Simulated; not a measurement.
# WSe2: a Se vacancy

Aim: put a Se vacancy into a supercell of WSe2, relax it, and see where its spin, its levels and any extra charge sit.

Method: DFT PBE, scalar-relativistic, plane waves, PAW.

1 further run of the same task is left out (it didn't finish).

### Step 1. Starting point

It takes space group P-3m1 (No. 164, trigonal). The conventional cell has a = 3.318 Å, b = 3.318 Å, c = 24.069 Å, α = 90.00°, β = 90.00°, γ = 120.00°. W (site symmetry 3m) is surrounded by 6 Se at 2.54 Å. Se (site symmetry 3m) has 3 W at 2.54 Å as nearest neighbours.

As a file:

```
W Se
1.0
     9.95356    0.00000    0.00000
    -4.97678    8.62004    0.00000
     0.00000    0.00000   24.06852
W Se
18 36
Direct
  0.22222 0.11111 0.14154
  0.22222 0.44444 0.14154
  0.22222 0.77778 0.14154
  0.55556 0.11111 0.14154
  0.55556 0.44444 0.14154
  0.55556 0.77778 0.14154
  0.88889 0.11111 0.14154
  0.88889 0.44444 0.14154
  0.88889 0.77778 0.14154
  0.11111 0.22222 0.85846
  0.11111 0.55556 0.85846
  0.11111 0.88889 0.85846
  0.44444 0.22222 0.85846
  0.44444 0.55556 0.85846
  0.44444 0.88889 0.85846
  0.77778 0.22222 0.85846
  0.77778 0.55556 0.85846
  0.77778 0.88889 0.85846
  0.11111 0.22222 0.21059
  0.11111 0.55556 0.21059
  0.11111 0.88889 0.21059
  0.44444 0.22222 0.21059
  0.44444 0.55556 0.21059
  0.44444 0.88889 0.21059
  0.77778 0.22222 0.21059
  0.77778 0.55556 0.21059
  0.77778 0.88889 0.21059
  0.22222 0.11111 0.92756
  0.22222 0.44444 0.92756
  0.22222 0.77778 0.92756
  0.55556 0.11111 0.92756
  0.55556 0.44444 0.92756
  0.55556 0.77778 0.92756
  0.88889 0.11111 0.92756
  0.88889 0.44444 0.92756
  0.88889 0.77778 0.92756
  0.11111 0.22222 0.07244
  0.11111 0.55556 0.07244
  0.11111 0.88889 0.07244
  0.44444 0.22222 0.07244
  0.44444 0.55556 0.07244
  0.44444 0.88889 0.07244
  0.77778 0.22222 0.07244
  0.77778 0.55556 0.07244
  0.77778 0.88889 0.07244
  0.22222 0.11111 0.78941
  0.22222 0.44444 0.78941
  0.22222 0.77778 0.78941
  0.55556 0.11111 0.78941
  0.55556 0.44444 0.78941
  0.55556 0.77778 0.78941
  0.88889 0.11111 0.78941
  0.88889 0.44444 0.78941
  0.88889 0.77778 0.78941
```

The runs take a perfect supercell of 54 atoms; the defect goes to fractional position (0.111, 0.222, 0.211).

### Step 2. The perfect supercell

input.yaml

```yaml
crystal:
  lattice:
    - [9.95356, 0.0, 0.0]
    - [-4.97678, 8.620036, 0.0]
    - [0.0, 0.0, 24.068519]
  atoms:
    - { symbol: W, position: [0.222222, 0.111111, 0.141538] }
    - { symbol: W, position: [0.222222, 0.444444, 0.141538] }
    - { symbol: W, position: [0.222222, 0.777778, 0.141538] }
    - { symbol: W, position: [0.555556, 0.111111, 0.141538] }
    - { symbol: W, position: [0.555556, 0.444444, 0.141538] }
    - { symbol: W, position: [0.555556, 0.777778, 0.141538] }
    - { symbol: W, position: [0.888889, 0.111111, 0.141538] }
    - { symbol: W, position: [0.888889, 0.444444, 0.141538] }
    - { symbol: W, position: [0.888889, 0.777778, 0.141538] }
    - { symbol: W, position: [0.111111, 0.222222, 0.858462] }
    - { symbol: W, position: [0.111111, 0.555556, 0.858462] }
    - { symbol: W, position: [0.111111, 0.888889, 0.858462] }
    - { symbol: W, position: [0.444444, 0.222222, 0.858462] }
    - { symbol: W, position: [0.444444, 0.555556, 0.858462] }
    - { symbol: W, position: [0.444444, 0.888889, 0.858462] }
    - { symbol: W, position: [0.777778, 0.222222, 0.858462] }
    - { symbol: W, position: [0.777778, 0.555556, 0.858462] }
    - { symbol: W, position: [0.777778, 0.888889, 0.858462] }
    - { symbol: Se, position: [0.111111, 0.222222, 0.210594] }
    - { symbol: Se, position: [0.111111, 0.555556, 0.210594] }
    - { symbol: Se, position: [0.111111, 0.888889, 0.210594] }
    - { symbol: Se, position: [0.444444, 0.222222, 0.210594] }
    - { symbol: Se, position: [0.444444, 0.555556, 0.210594] }
    - { symbol: Se, position: [0.444444, 0.888889, 0.210594] }
    - { symbol: Se, position: [0.777778, 0.222222, 0.210594] }
    - { symbol: Se, position: [0.777778, 0.555556, 0.210594] }
    - { symbol: Se, position: [0.777778, 0.888889, 0.210594] }
    - { symbol: Se, position: [0.222222, 0.111111, 0.927562] }
    - { symbol: Se, position: [0.222222, 0.444444, 0.927562] }
    - { symbol: Se, position: [0.222222, 0.777778, 0.927562] }
    - { symbol: Se, position: [0.555556, 0.111111, 0.927562] }
    - { symbol: Se, position: [0.555556, 0.444444, 0.927562] }
    - { symbol: Se, position: [0.555556, 0.777778, 0.927562] }
    - { symbol: Se, position: [0.888889, 0.111111, 0.927562] }
    - { symbol: Se, position: [0.888889, 0.444444, 0.927562] }
    - { symbol: Se, position: [0.888889, 0.777778, 0.927562] }
    - { symbol: Se, position: [0.111111, 0.222222, 0.072438] }
    - { symbol: Se, position: [0.111111, 0.555556, 0.072438] }
    - { symbol: Se, position: [0.111111, 0.888889, 0.072438] }
    - { symbol: Se, position: [0.444444, 0.222222, 0.072438] }
    - { symbol: Se, position: [0.444444, 0.555556, 0.072438] }
    - { symbol: Se, position: [0.444444, 0.888889, 0.072438] }
    - { symbol: Se, position: [0.777778, 0.222222, 0.072438] }
    - { symbol: Se, position: [0.777778, 0.555556, 0.072438] }
    - { symbol: Se, position: [0.777778, 0.888889, 0.072438] }
    - { symbol: Se, position: [0.222222, 0.111111, 0.789406] }
    - { symbol: Se, position: [0.222222, 0.444444, 0.789406] }
    - { symbol: Se, position: [0.222222, 0.777778, 0.789406] }
    - { symbol: Se, position: [0.555556, 0.111111, 0.789406] }
    - { symbol: Se, position: [0.555556, 0.444444, 0.789406] }
    - { symbol: Se, position: [0.555556, 0.777778, 0.789406] }
    - { symbol: Se, position: [0.888889, 0.111111, 0.789406] }
    - { symbol: Se, position: [0.888889, 0.444444, 0.789406] }
    - { symbol: Se, position: [0.888889, 0.777778, 0.789406] }
basis:
  ecutwfc: 420
  fft_grid_basis: typed
kpoints:
  mp_grid: { grid: [3, 3, 1] }
hamiltonian:
  xc: pbe
  pseudopotentials: { kind: paw }
scf:
  occupations: { method: gaussian, width: 0.05 }
output:
  forces: true
  stress: false
  eigenvalues: true
  bader: false
  write_density: true
  volumetric_format: npy
```

The run is started by

```bash
dft run input.yaml --threads 8 --pin off --max-ram 16384MiB --backend cpu --events-out ev --progress --plain --runs-dir out
```

What it wrote, cut to the lines that bear on the results:

```text
Warning: the atoms were moved onto the symmetric positions of the space group found under crystal.symmetry.tolerance 1.0e-5 (fractional; no operation is sought that the atoms, as they stand in a round, miss by more than twice it, and no atom is moved by as much as it), and the run uses [...]
Warning: RAYON_NUM_THREADS=8 ignored (pool sized by the plan → 8); use --threads N
[...]
Pseudopotentials: kind: paw
Pseudopotential: W, paw, valence charge 14, recommended cutoff 420 eV (normal), W.paw
Pseudopotential: Se, paw, valence charge 16, recommended cutoff 420 eV (normal), Se.paw
Functional definition: PBE
[...]
Crystal: 54 atoms, lattice volume = 2065.080 Å³
Basis set: ecut = 420 eV, 40437 PW (Γ), exchange–correlation on 144×144×324 points (8 copies of the dense FFT grid, shifted against one another)
[...]
k-points: 3 of 9
[...]
SCF iter   1: F=—  HF=-383843.645573 eV  |F-HF|=—  |Δ(HF+E_count)|=         —  Δρ=3.46e-3  dr2=4.60e-1  ethr=1.77e-3  ⟨swp⟩=7.3  Hψ=5778  notcnv=0  defer=13
[...]
SCF iter   9: F=-383843.715898 eV  HF=-383843.715898 eV  |F-HF|=2.70e-8  |Δ(HF+E_count)|=   2.45e-7  Δρ=6.67e-7  dr2=1.36e-8  ethr=1.21e-11  ⟨swp⟩=11.7  Hψ=6262  notcnv=0
[...]
SCF converged after 9 iterations
Free energy (F): -383843.715898 eV
[...]
E sigma→0 (E₀):  -383843.715898 eV
Fermi energy:    5.079667 eV
[...]
--- Forces (eV/Å), atoms counted from 1 ---
  atom   1  W      0.00000000     0.00000000     0.00540491
  atom   2  W     -0.00000000     0.00000000     0.00540491
  atom   3  W      0.00000000     0.00000000     0.00540491
  atom   4  W      0.00000000     0.00000000     0.00540491
  atom   5  W      0.00000000     0.00000000     0.00540491
  atom   6  W     -0.00000000     0.00000000     0.00540491
  atom   7  W      0.00000000     0.00000000     0.00540491
  atom   8  W      0.00000000     0.00000000     0.00540491
[...]
--- Band table (eV) ---
[...]
```

It took 72 s on 8 threads of Arm Neoverse N1, shared host; peak memory 12 GiB.

(Continued in part 2 of 4.)
